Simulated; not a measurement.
# HoTeI: a trial structure relaxed

Where does this trial cell of HoTeI go when cell and atoms are let free?

Method: DFT PBE, scalar-relativistic, plane waves, PAW; 4f electrons in the core of a trivalent norm-conserving potential.

### Step 1. The structure to begin with

It takes space group P-6m2 (No. 187, hexagonal). Conventional cell: a = 5.019 Å, b = 5.019 Å, c = 5.043 Å, α = 90.00°, β = 90.00°, γ = 120.00°. Ho (site symmetry -6m2) has 6 Te at 3.84 Å and 6 I at 3.84 Å in its first shell of neighbours. Te (site symmetry -6m2) has 3 I at 2.90 Å and 6 Ho at 3.84 Å in its first shell of neighbours. I (site symmetry -6m2) has 3 Te at 2.90 Å and 6 Ho at 3.84 Å in its first shell of neighbours.

Structure file:

```xyz
3
Lattice="5.0188 0.0000 0.0000 -2.5094 4.3464 0.0000 0.0000 0.0000 5.0428" Properties=species:S:1:pos:R:3 pbc="T T T"
Ho    0.0000    0.0000    0.0000
Te    0.0000    2.8976    2.5214
I     2.5094    1.4488    2.5214
```

The cell is invented: species swapped into a database cell of LaCuGe (P-6m2, No. 187), with Ho on the La sites, Te on the Cu sites and I on the Ge sites. Its size is a rough estimate.

### Step 2. Probe: one point on a coarse mesh

Input file input.yaml:

```yaml
crystal:
  lattice:
    - [5.0188326, 0.0, 0.0]
    - [-2.5094163, 4.34643653, 0.0]
    - [0.0, 0.0, 5.0427894]
  atoms:
    - { symbol: Ho, position: [0.0, 0.0, 0.0] }
    - { symbol: Te, position: [0.33333333, 0.66666667, 0.5] }
    - { symbol: I, position: [0.66666667, 0.33333333, 0.5] }
basis:
  ecutwfc: 690
kpoints:
  mp_grid: { grid: [6, 6, 4] }
hamiltonian:
  xc: pbe
  pseudopotentials:
    kind: paw
    paw: { Ho: "pseudopotentials/pbe/nc/lanthanide_3plus/Ho.nc.paw" }
scf:
  occupations: { method: gaussian, width: 0.1 }
  lower_state_search: "off"
output:
  forces: true
  stress: true
  eigenvalues: true
```

On the command line:

```
$ dft run input.yaml --threads 1 --pin off --max-ram 2560MiB --backend cpu --events-out ev --progress --plain --runs-dir out
```

Log, cut to the lines that bear on the results:

```text
[...]
SCF converged after 10 iterations
Free energy (F): -15692.653576 eV
[...]
E sigma→0 (E₀):  -15692.646632 eV
Entropy (-TS):   -0.013887 eV (-4.629 meV/atom)
Fermi energy:    8.984597 eV
[...]
--- Forces (eV/Å), atoms counted from 1 ---
  atom   1  Ho    -0.00000000    -0.00000000     0.00000000
  atom   2  Te    -0.00000000     0.00000000     0.00000000
  atom   3  I      0.00000000     0.00000000     0.00000000
[...]
--- Stress (GPa, compression-positive) ---
        8.291517       0.000000       0.000000
        0.000000       8.291517       0.000000
        0.000000       0.000000      -9.773299
  P = ⅓ Tr σ = 2.2699 GPa (22.699 kbar)
--- Band table (eV; the first three rows and the last of 21) ---
  k-point 0: bands = ["-42.7487", "-37.5518", "-37.5518", "-37.4962", "-37.4962", "-37.4791", "-28.3343", "-28.3343", "-28.2469", "-28.2469", "-28.2223", "-17.3972", "-17.3972", "-17.3732", "-6.1445", "-1.0314", "3.4460", "3.4460", "4.2011", "7.2529", "7.5002", "7.5002", "8.2758", [...]
[...]
```

It took 13 s on 1 thread of Intel Xeon at 2.70GHz, shared host; peak memory 0.45 GiB.

Read-out: pressure 2.3 GPa, largest force 0.00 eV/Å, gap on this mesh none (metal). The relaxation goes to the converged mesh at once.

### Step 3. Relaxation on the finer mesh

input.yaml, as its differences from that of step 2:

```diff
@@ -12,3 +12,3 @@
 kpoints:
-  mp_grid: { grid: [6, 6, 4] }
+  mp_grid: { grid: [12, 12, 10] }
 hamiltonian:
@@ -20,3 +20,2 @@
   occupations: { method: gaussian, width: 0.1 }
-  lower_state_search: "off"
 output:
@@ -25 +24,6 @@
   eigenvalues: true
+relax:
+  adjacent_minimum: "off"
+  f_tol: 0.01
+  max_steps: 80
+  cell: { stress_tol: 0.05 }
```

On the command line:

```
$ dft run input.yaml --threads 1 --pin off --max-ram 2560MiB --backend cpu --events-out ev --progress --plain --runs-dir out
```

Log:

```text
Warning: RAYON_NUM_THREADS=1 ignored (pool sized by the plan → 1); use --threads N
Ho: read from a norm-conserving record beside PAW files; such a site has no one-centre terms, and under a hybrid no exact exchange with its core (scaled_semilocal), whatever hamiltonian.pseudopotentials.frozen_core_exchange says
Engine: dft, x86_64-unknown-linux-gnu
Pseudopotentials: kind: paw
Pseudopotential: Ho, nc, valence charge 11, recommended cutoff 680.284656 eV (normal), <dir>
Pseudopotential: Te, paw, valence charge 16, recommended cutoff 420 eV (normal), Te.paw
Pseudopotential: I, paw, valence charge 17, recommended cutoff 420 eV (normal), I.paw
Functional definition: PBE
  parameter kappa = 0.804
  parameter beta = 0.06672455060314922
  exchange = pbe_x(kappa = kappa, mu = beta*pi^2/3)
  correlation = pbe_c(beta = beta)
Crystal: 3 atoms, lattice volume = 110.004 Å³
Basis set: ecut = 690 eV, 4533 PW (Γ), exchange–correlation on 90×90×90 points (8 copies of the dense FFT grid, shifted against one another)
Bands: 27, of which v1, the nominal top of the filled ones, is band 22 counted from 1 (21 counted from 0)
Symmetry: 12 space group operations
Space group: P-6m2 (ITA 187), of the structure as read, at distance tolerance 4.8e-5 Å
k-points: 114 of 1440 (time reversal used)
Non-local potential: Ho, projectors of the file, l = 0: 2, l = 1: 2, l = 2: 2, l = 3: 1
Non-local potential: Te, projectors of the file, l = 0: 2, l = 1: 2, l = 2: 2, l = 3: 2
Non-local potential: I, projectors of the file, l = 0: 2, l = 1: 2, l = 2: 2, l = 3: 2
PAW form: soft (Blöchl's): semilocal exchange-correlation on the pseudo side does not see the compensation charge
PAW one-centre angular grid: Te, 590 points (default); XC on 64 Gauss nodes
PAW one-centre angular grid: I, 590 points (default); XC on 64 Gauss nodes
Initial density: superposition of atomic densities (chi_scale 0.1, normalization cell, long waves kept (reshape's long-wave potential 0.00 eV rms))
Initial wavefunctions: pseudopotential atomic-orbital guess
Functional: x = pbe(κ = 0.804, μ = 0.2195149727645171), c = pbe(β = 0.06672455060314922)
SCF iter   1: F=—  HF=-15695.158892 eV  |F-HF|=—  |Δ(HF+E_count)|=         —  Δρ=5.53e-2  dr2=1.24e1  ethr=3.10e-3  ⟨swp⟩=6.1  Hψ=14361  notcnv=0
preconditioner: auto → Kerker (q_TF=auto, 2.342 Å⁻¹)  [metal: Δε(μ)=0.010 eV  Ē_g=5.782 eV  σ=0.100 eV  W_gap=0.05  n_scr=20 (ndim 8)  ℏωp=14.2 eV  f_vac=0.000  D(μ)=5.67/eV (n_scr^D=58)]
SCF iter   2: F=—  HF=-15693.073188 eV  |F-HF|=—  |Δ(HF+E_count)|=    2.09e0  Δρ=1.96e-2  dr2=1.37e0  ethr=3.10e-3  ⟨swp⟩=3.4  Hψ=6525  notcnv=0  defer=20
SCF iter   3: F=—  HF=-15692.710778 eV  |F-HF|=—  |Δ(HF+E_count)|=   3.62e-1  Δρ=6.68e-3  dr2=1.69e-1  ethr=3.10e-3  ⟨swp⟩=3.3  Hψ=4765  notcnv=0  defer=24
SCF iter   4: F=—  HF=-15692.677508 eV  |F-HF|=—  |Δ(HF+E_count)|=   3.33e-2  Δρ=2.26e-3  dr2=1.22e-2  ethr=3.84e-4  ⟨swp⟩=2.6  Hψ=5142  notcnv=0  defer=29
SCF iter   5: F=—  HF=-15692.676628 eV  |F-HF|=—  |Δ(HF+E_count)|=   8.80e-4  Δρ=8.49e-4  dr2=2.16e-3  ethr=2.78e-5  ⟨swp⟩=2.0  Hψ=4273  notcnv=0  defer=29
SCF iter   6: F=—  HF=-15692.676347 eV  |F-HF|=—  |Δ(HF+E_count)|=   2.81e-4  Δρ=3.24e-4  dr2=2.80e-4  ethr=4.91e-6  ⟨swp⟩=2.2  Hψ=4797  notcnv=0  defer=29
SCF iter   7: F=—  HF=-15692.676360 eV  |F-HF|=—  |Δ(HF+E_count)|=   1.29e-5  Δρ=9.73e-5  dr2=1.87e-5  ethr=6.37e-7  ⟨swp⟩=2.1  Hψ=4515  notcnv=0  defer=29
SCF iter   8: F=—  HF=-15692.676335 eV  |F-HF|=—  |Δ(HF+E_count)|=   2.50e-5  Δρ=2.38e-5  dr2=1.07e-6  ethr=4.25e-8  ⟨swp⟩=2.1  Hψ=4537  notcnv=0  defer=29
SCF iter   9: F=—  HF=-15692.676335 eV  |F-HF|=—  |Δ(HF+E_count)|=   2.52e-7  Δρ=7.35e-6  dr2=1.61e-7  ethr=2.43e-9  ⟨swp⟩=2.1  Hψ=4558  notcnv=0  defer=29
SCF iter  10: F=-15692.676335 eV  HF=-15692.676335 eV  |F-HF|=3.65e-9  |Δ(HF+E_count)|=   5.18e-9  Δρ=2.43e-6  dr2=1.77e-8  ethr=2.27e-10  ⟨swp⟩=9.6  Hψ=17510  notcnv=0
SCF 1 converged in 10 iterations: F = -15692.676335 eV  dr2 = 1.77e-8
relax step   1: F+E_penalty+E_count = -15692.67633515 eV  Δ(F+E_penalty+E_count) = +0.000e0 eV  max|allowed force component| = 2.005e-17 eV/Å  Δτ_max = 0.0000 Å  P = +2.183 GPa  Ω = 110.004 Å³  (10 SCF iters, dr2 threshold 1.00e-7 eV, accepted)
Crystal: 3 atoms, lattice volume = 112.053 Å³
Basis set: ecut = 690 eV, 4617 PW (Γ), exchange–correlation on 90×90×90 points (8 copies of the dense FFT grid, shifted against one another)
Initial density: handed on by an earlier stage of this run
Initial wavefunctions: those handed on with the density
iter 1 solved again at ethr=1.88e-4 eV; its pass at ethr=3.10e-3 eV (dr2=8.26e-2 eV) is discarded
SCF iter   1: F=—  HF=-15693.289416 eV  |F-HF|=—  |Δ(HF+E_count)|=         —  Δρ=4.44e-3  dr2=8.26e-2  ethr=1.88e-4  ⟨swp⟩=2.0  Hψ=19952  notcnv=0
preconditioner: auto → Kerker (q_TF=auto, 2.335 Å⁻¹)  [metal: Δε(μ)=0.032 eV  Ē_g=5.551 eV  σ=0.100 eV  W_gap=0.18  n_scr=20 (ndim 8)  ℏωp=13.1 eV  f_vac=0.000  D(μ)=3.67/eV (n_scr^D=26)]
SCF iter   2: F=—  HF=-15693.277292 eV  |F-HF|=—  |Δ(HF+E_count)|=   1.21e-2  Δρ=2.44e-3  dr2=2.57e-2  ethr=1.88e-4  ⟨swp⟩=1.4  Hψ=3201  notcnv=0
SCF iter   3: F=—  HF=-15693.272330 eV  |F-HF|=—  |Δ(HF+E_count)|=   4.96e-3  Δρ=6.61e-4  dr2=1.36e-3  ethr=5.84e-5  ⟨swp⟩=2.1  Hψ=4047  notcnv=0
SCF iter   4: F=—  HF=-15693.272284 eV  |F-HF|=—  |Δ(HF+E_count)|=   4.62e-5  Δρ=2.41e-4  dr2=1.77e-4  ethr=3.10e-6  ⟨swp⟩=2.0  Hψ=4438  notcnv=0
SCF iter   5: F=—  HF=-15693.272266 eV  |F-HF|=—  |Δ(HF+E_count)|=   1.86e-5  Δρ=8.76e-5  dr2=1.55e-5  ethr=4.01e-7  ⟨swp⟩=2.3  Hψ=4643  notcnv=0
SCF iter   6: F=—  HF=-15693.272272 eV  |F-HF|=—  |Δ(HF+E_count)|=   6.34e-6  Δρ=3.04e-5  dr2=3.09e-6  ethr=3.51e-8  ⟨swp⟩=2.1  Hψ=4804  notcnv=0
SCF iter   7: F=-15693.272272 eV  HF=-15693.272272 eV  |F-HF|=5.67e-8  |Δ(HF+E_count)|=   1.38e-7  Δρ=1.03e-5  dr2=2.15e-7  ethr=6.82e-10  ⟨swp⟩=6.6  Hψ=17262  notcnv=0
SCF 2 converged in 7 iterations: F = -15693.272272 eV  dr2 = 2.15e-7
relax step   2: F+E_penalty+E_count = -15693.27227215 eV  Δ(F+E_penalty+E_count) = -5.959e-1 eV  max|allowed force component| = 2.467e-17 eV/Å  Δτ_max = 0.0000 Å  P = -0.390 GPa  Ω = 112.053 Å³  energy of the carried Pulay correction = -2.500e-5 eV  (7 SCF iters, dr2 threshold 3.00e-7 eV, accepted)
Crystal: 3 atoms, lattice volume = 109.589 Å³
Basis set: ecut = 690 eV, 4543 PW (Γ), exchange–correlation on 90×90×90 points (8 copies of the dense FFT grid, shifted against one another)
iter 1 solved again at ethr=7.08e-5 eV; its pass at ethr=3.10e-3 eV (dr2=3.11e-2 eV) is discarded
SCF iter   1: F=—  HF=-15693.745457 eV  |F-HF|=—  |Δ(HF+E_count)|=         —  Δρ=3.42e-3  dr2=3.12e-2  ethr=7.08e-5  ⟨swp⟩=2.0  Hψ=20572  notcnv=0
preconditioner: auto → Kerker (q_TF=auto, 2.343 Å⁻¹)  [metal: Δε(μ)=0.022 eV  Ē_g=5.506 eV  σ=0.100 eV  W_gap=0.12  n_scr=20 (ndim 8)  ℏωp=13.3 eV  f_vac=0.000  D(μ)=2.87/eV (n_scr^D=20)]
SCF iter   2: F=—  HF=-15693.741100 eV  |F-HF|=—  |Δ(HF+E_count)|=   4.36e-3  Δρ=2.22e-3  dr2=1.61e-2  ethr=7.08e-5  ⟨swp⟩=1.0  Hψ=3079  notcnv=0
SCF iter   3: F=—  HF=-15693.736844 eV  |F-HF|=—  |Δ(HF+E_count)|=   4.26e-3  Δρ=5.40e-4  dr2=5.36e-4  ethr=3.67e-5  ⟨swp⟩=2.0  Hψ=3943  notcnv=0
SCF iter   4: F=—  HF=-15693.736963 eV  |F-HF|=—  |Δ(HF+E_count)|=   1.19e-4  Δρ=1.87e-4  dr2=1.40e-4  ethr=1.22e-6  ⟨swp⟩=2.1  Hψ=4567  notcnv=0
SCF iter   5: F=—  HF=-15693.736921 eV  |F-HF|=—  |Δ(HF+E_count)|=   4.27e-5  Δρ=5.60e-5  dr2=7.53e-6  ethr=3.18e-7  ⟨swp⟩=2.0  Hψ=4113  notcnv=0
SCF iter   6: F=—  HF=-15693.736924 eV  |F-HF|=—  |Δ(HF+E_count)|=   2.95e-6  Δρ=2.17e-5  dr2=8.90e-7  ethr=1.71e-8  ⟨swp⟩=2.1  Hψ=4870  notcnv=0
SCF iter   7: F=-15693.736924 eV  HF=-15693.736924 eV  |F-HF|=3.75e-8  |Δ(HF+E_count)|=   3.43e-7  Δρ=7.59e-6  dr2=1.34e-7  ethr=6.82e-10  ⟨swp⟩=7.9  Hψ=15808  notcnv=0
SCF 3 converged in 7 iterations: F = -15693.736924 eV  dr2 = 1.34e-7
relax step   3: F+E_penalty+E_count = -15693.73692400 eV  Δ(F+E_penalty+E_count) = -4.647e-1 eV  max|allowed force component| = 9.926e-17 eV/Å  Δτ_max = 0.0000 Å  P = -1.184 GPa  Ω = 109.589 Å³  energy of the carried Pulay correction = +1.154e-7 eV  (7 SCF iters, dr2 threshold 3.00e-7 eV, accepted)
[... from here on, the SCF cycles and remarks between the steps are left out ...]
relax step   4: F+E_penalty+E_count = -15694.18952904 eV  Δ(F+E_penalty+E_count) = -4.526e-1 eV  max|allowed force component| = 2.930e-17 eV/Å  Δτ_max = 0.0000 Å  P = -1.604 GPa  Ω = 106.213 Å³  energy of the carried Pulay correction = +3.640e-5 eV  (7 SCF iters, dr2 threshold 3.00e-7 eV, accepted)
relax step   5: F+E_penalty+E_count = -15694.58374360 eV  Δ(F+E_penalty+E_count) = -3.942e-1 eV  max|allowed force component| = 3.200e-17 eV/Å  Δτ_max = 0.0000 Å  P = -1.535 GPa  Ω = 101.918 Å³  energy of the carried Pulay correction = +8.499e-5 eV  (7 SCF iters, dr2 threshold 3.00e-7 eV, accepted)
relax step   6: F+E_penalty+E_count = -15694.85844397 eV  Δ(F+E_penalty+E_count) = -2.747e-1 eV  max|allowed force component| = 2.968e-17 eV/Å  Δτ_max = 0.0000 Å  P = -0.787 GPa  Ω = 96.971 Å³  energy of the carried Pulay correction = +1.439e-4 eV  (7 SCF iters, dr2 threshold 3.00e-7 eV, accepted)
relax step   7: F+E_penalty+E_count = -15695.01069868 eV  Δ(F+E_penalty+E_count) = -1.523e-1 eV  max|allowed force component| = 1.083e-16 eV/Å  Δτ_max = 0.0000 Å  P = +0.600 GPa  Ω = 91.998 Å³  energy of the carried Pulay correction = +2.062e-4 eV  (8 SCF iters, dr2 threshold 3.00e-7 eV, accepted)
relax step   8: F+E_penalty+E_count = -15694.99354327 eV  Δ(F+E_penalty+E_count) = +1.716e-2 eV  max|allowed force component| = 3.547e-17 eV/Å  Δτ_max = 0.0000 Å  P = +2.672 GPa  Ω = 88.218 Å³  energy of the carried Pulay correction = +2.551e-4 eV  (7 SCF iters, dr2 threshold 3.00e-7 eV, rejected (line search))
relax step   9: F+E_penalty+E_count = -15695.04900249 eV  Δ(F+E_penalty+E_count) = -3.830e-2 eV  max|allowed force component| = 3.084e-17 eV/Å  Δτ_max = 0.0000 Å  P = +0.412 GPa  Ω = 92.188 Å³  energy of the carried Pulay correction = +2.027e-4 eV  (11 SCF iters, accepted)
relax step  10: F+E_penalty+E_count = -15695.05032656 eV  Δ(F+E_penalty+E_count) = -1.324e-3 eV  max|allowed force component| = 5.474e-17 eV/Å  Δτ_max = 0.0000 Å  P = +0.027 GPa  Ω = 93.012 Å³  energy of the carried Pulay correction = +1.918e-4 eV  (5 SCF iters, dr2 threshold 3.00e-7 eV, accepted)
relax step  11: F+E_penalty+E_count = -15695.05037422 eV  Δ(F+E_penalty+E_count) = -4.765e-5 eV  max|allowed force component| = 1.126e-16 eV/Å  Δτ_max = 0.0000 Å  P = -0.010 GPa  Ω = 93.097 Å³  energy of the carried Pulay correction = +1.907e-4 eV  (5 SCF iters, dr2 threshold 1.16e-8 eV, accepted)
relax step  12: F+E_penalty+E_count = -15695.05320181 eV  Δ(F+E_penalty+E_count) = -2.828e-3 eV  max|allowed force component| = 1.103e-16 eV/Å  Δτ_max = 0.0000 Å  P = +0.049 GPa  Ω = 93.097 Å³  stress off target by 9.01e-2 GPa  SCF on the basis re-selected at this cell (its energy is not comparable with the rows above)  (6 SCF iters)
relax step  13: F+E_penalty+E_count = -15695.05326876 eV  Δ(F+E_penalty+E_count) = -6.694e-5 eV  max|allowed force component| = 5.397e-17 eV/Å  Δτ_max = 0.0000 Å  P = +0.002 GPa  Ω = 93.208 Å³  energy of the carried Pulay correction = -1.322e-6 eV  (5 SCF iters, dr2 threshold 2.03e-8 eV, accepted)
iter 1 solved again at ethr=7.53e-8 eV; its pass at ethr=3.10e-3 eV (dr2=3.31e-5 eV) is discarded
SCF iter   1: F=—  HF=-15695.053220 eV  |F-HF|=—  |Δ(HF+E_count)|=         —  Δρ=1.92e-5  dr2=1.77e-8  ethr=7.53e-8  ⟨swp⟩=4.5  Hψ=24996  notcnv=0
preconditioner: auto → Kerker (q_TF=auto, 2.407 Å⁻¹)  [metal: Δε(μ)=0.014 eV  Ē_g=7.258 eV  σ=0.100 eV  W_gap=0.08  n_scr=26 (ndim 8)  ℏωp=15.4 eV  f_vac=0.000  D(μ)=1.76/eV (n_scr^D=8)]
SCF iter   2: F=—  HF=-15695.053269 eV  |F-HF|=—  |Δ(HF+E_count)|=   4.92e-5  Δρ=9.72e-6  dr2=6.41e-9  ethr=4.02e-11  ⟨swp⟩=4.0  Hψ=7537  notcnv=0
SCF iter   3: F=—  HF=-15695.053270 eV  |F-HF|=—  |Δ(HF+E_count)|=   1.30e-6  Δρ=1.09e-6  dr2=1.22e-9  ethr=1.46e-11  ⟨swp⟩=2.6  Hψ=5184  notcnv=0
SCF iter   4: F=—  HF=-15695.053270 eV  |F-HF|=—  |Δ(HF+E_count)|=   1.41e-9  Δρ=7.72e-7  dr2=2.75e-10  ethr=2.77e-12  ⟨swp⟩=2.1  Hψ=3734  notcnv=0
SCF iter   5: F=-15695.053270 eV  HF=-15695.053270 eV  |F-HF|=1.53e-10  |Δ(HF+E_count)|=   5.67e-9  Δρ=1.63e-7  dr2=1.91e-11  ethr=1.00e-12  ⟨swp⟩=7.7  Hψ=19817  notcnv=0
SCF 14 converged in 5 iterations: F = -15695.053270 eV  dr2 = 1.91e-11
relax step  14: F+E_penalty+E_count = -15695.05327020 eV  Δ(F+E_penalty+E_count) = -1.443e-6 eV  max|allowed force component| = 5.782e-17 eV/Å  Δτ_max = 0.0000 Å  P = +0.002 GPa  Ω = 93.208 Å³  stress off target by 3.88e-3 GPa  SCF on the basis re-selected at this cell (its energy is not comparable with the rows above)  (5 SCF iters)
basis re-selected at this cell: Δ(F+E_penalty+E_count) = -1.443e-6 eV, ΔP = -0.000 GPa vs the last step (what re-selecting the basis moved, of the pressure what is left beyond the Pulay correction that the steps carried, after the strain that the cell walked since its last selection, with what the two solves' SCF thresholds leave and, on support functions, any second-order correction that the steps lacked; it is no measure of the basis error at this ecutwfc). This SCF's stress stands 3.88e-3 GPa from its target on what of the cell is left free (relax.cell.stress_tol is 5.00e-2 GPa) and its largest allowed force component is 5.78e-17 eV/Å (relax.f_tol is 1.00e-2 eV/Å): within both
SCF converged after 5 iterations
Free energy (F): -15695.053270 eV
Harris-Foulkes:  -15695.053270 eV  (|F-HF|=1.53e-10)
Internal energy: -15695.044464 eV  (E = F + TS)
E sigma→0 (E₀):  -15695.048867 eV
Entropy (-TS):   -0.008806 eV (-2.935 meV/atom)
Fermi energy:    10.756189 eV
--- Per-component energies (eV) ---
  E_band       = -698.751335
  E_kinetic    = 662.936010
  E_local      = -3501.335319  (includes V_loc(G=0)·N_el)
  E_nonlocal   = -387.972802
  E_hartree    = 1879.130779
  E_xc         = -554.045212
  E_vxc        = -436.834054  (∫ρ·V_xc dr)
  E_paw        = -9477.054805  (= ΣΔE_a)
  E_vpaw       = -793.807057  (= ΣTr[D̂ρ^β])
  E_aug_tail   = 0.000025  (compensation charges beyond the density's cutoff)
  E_ewald      = -4316.703141
  E_smearing   = -0.008806  (= −TS)
  E_closure    = 0.000000  (closes the sum)
  Σ components = -15695.053270   (vs F -15695.053270, Δ=0.00e0)
--- Forces (eV/Å), atoms counted from 1 ---
  atom   1  Ho     0.00000000    -0.00000000     0.00000000
  atom   2  Te    -0.00000000    -0.00000000     0.00000000
  atom   3  I     -0.00000000     0.00000000    -0.00000000
  max |Σ_I F_I| component: 2.08e-17 eV/Å
--- Stress (GPa, compression-positive) ---
        0.003882      -0.000000      -0.000000
       -0.000000       0.003882      -0.000000
       -0.000000      -0.000000      -0.001526
  P = ⅓ Tr σ = 0.0021 GPa (0.021 kbar)
--- Band table (eV; the first three rows and the last of 114) ---
  k-point 0: bands = ["-40.0138", "-35.2449", "-35.2449", "-35.1885", "-35.1885", "-35.1775", "-26.2977", "-26.2810", "-26.2810", "-26.2737", "-26.2737", "-14.7900", "-14.7900", "-14.3987", "-3.7696", "-0.3517", "5.3087", "5.3087", "8.4378", "8.4378", "9.0549", "9.4356", "11.9262", "12.1828", "13.5218", "13.5218", "13.7243"]
  k-point 1: bands = ["-40.0120", "-35.2448", "-35.2448", "-35.1888", "-35.1888", "-35.1764", "-26.2954", "-26.2816", "-26.2816", "-26.2737", "-26.2737", "-14.7862", "-14.7862", "-14.4350", "-3.6948", "-0.2687", "5.3957", "5.3957", "8.4465", "8.4465", "8.5740", "9.3379", "11.3401", "12.6180", "13.3517", "13.3517", "13.6174"]
  k-point 2: bands = ["-40.0073", "-35.2448", "-35.2448", "-35.1894", "-35.1894", "-35.1738", "-26.2894", "-26.2831", "-26.2831", "-26.2735", "-26.2735", "-14.7763", "-14.7763", "-14.5287", "-3.4862", "-0.0339", "5.6419", "5.6419", "7.0882", "8.4588", "8.4588", "9.9820", "10.1565", "12.8705", "12.8705", "13.2693", "13.4227"]
  k-point 113: bands = ["-39.9950", "-35.2447", "-35.2447", "-35.1910", "-35.1910", "-35.1668", "-26.2872", "-26.2871", "-26.2738", "-26.2732", "-26.2731", "-14.7638", "-14.7522", "-14.7521", "-2.5564", "-0.0243", "5.2291", "5.7107", "6.2516", "7.6535", "8.5077", "10.4058", "11.8170", "12.3792", "12.6741", "12.6881", "12.9491"]
--- Relaxed structure (12 steps of the walk, 11 accepted, 2 SCFs on fresh bases) ---
  F+E_penalty+E_count = -15695.05327020 eV   max|allowed force component| = 5.782e-17 eV/Å   (the final SCF, on the basis selected at the relaxed cell)
  cell:  # Å, volume = 93.2083 Å³
    - [5.573503939849167, 4.233140399240004e-33, 0.0]
    - [-2.7867519699245835, 4.826796000002036, 0.0]
    - [0.0, 0.0, 3.4647139446850272]
  atoms:
    - { symbol: Ho, position: [-3.056931339196171e-34, -9.343679581089081e-34, 0.0] }
    - { symbol: Te, position: [0.33333333333333326, 0.6666666666666665, 0.5] }
    - { symbol: I, position: [0.6666666666666666, 0.33333333333333326, 0.5] }
```

Run time: 18 min. Hardware: 1 thread of Intel Xeon at 2.70GHz, shared host; peak memory 0.85 GiB.

Step by step:

```
step  energy from step 1 (eV/cell)  largest force component (eV/Å)  pressure (GPa)  volume (Å³)
   1                        0.0000                          0.0000            2.18       110.00
   2                       -0.5959                          0.0000           -0.39       112.05
   3                       -1.0606                          0.0000           -1.18       109.59
   4                       -1.5132                          0.0000           -1.60       106.21
   5                       -1.9074                          0.0000           -1.53       101.92
   6                       -2.1821                          0.0000           -0.79        96.97
   7                       -2.3344                          0.0000            0.60        92.00
   8                       -2.3172                          0.0000            2.67        88.22
   9                       -2.3727                          0.0000            0.41        92.19
  10                       -2.3740                          0.0000            0.03        93.01
  11                       -2.3740                          0.0000           -0.01        93.10
  12                       -2.3769                          0.0000            0.05        93.10
  13                       -2.3769                          0.0000            0.00        93.21
  14                       -2.3769                          0.0000            0.00        93.21
```

Step 1 is the start. Steps 12, 14 each repeat the geometry before them on a plane-wave basis chosen anew, so the energy can jump there without any move. Step 8 was tried and not accepted.

|  | before | after | change |
| --- | --- | --- | --- |
| a (Å) | 5.019 | 5.574 | +11.1 % |
| b (Å) | 5.019 | 5.574 | +11.1 % |
| c (Å) | 5.043 | 3.465 | -31.3 % |
| volume (Å³/atom) | 36.67 | 31.07 | -15.3 % |
| shortest distance (Å) | 2.898 | 3.218 | +11.1 % |
| space group (0.01 Å) | P-6m2 | P-6m2 | same |

The run keeps the 12 symmetry operations of the start, so it could not have lowered the symmetry.

(Continued in part 2 of 2.)
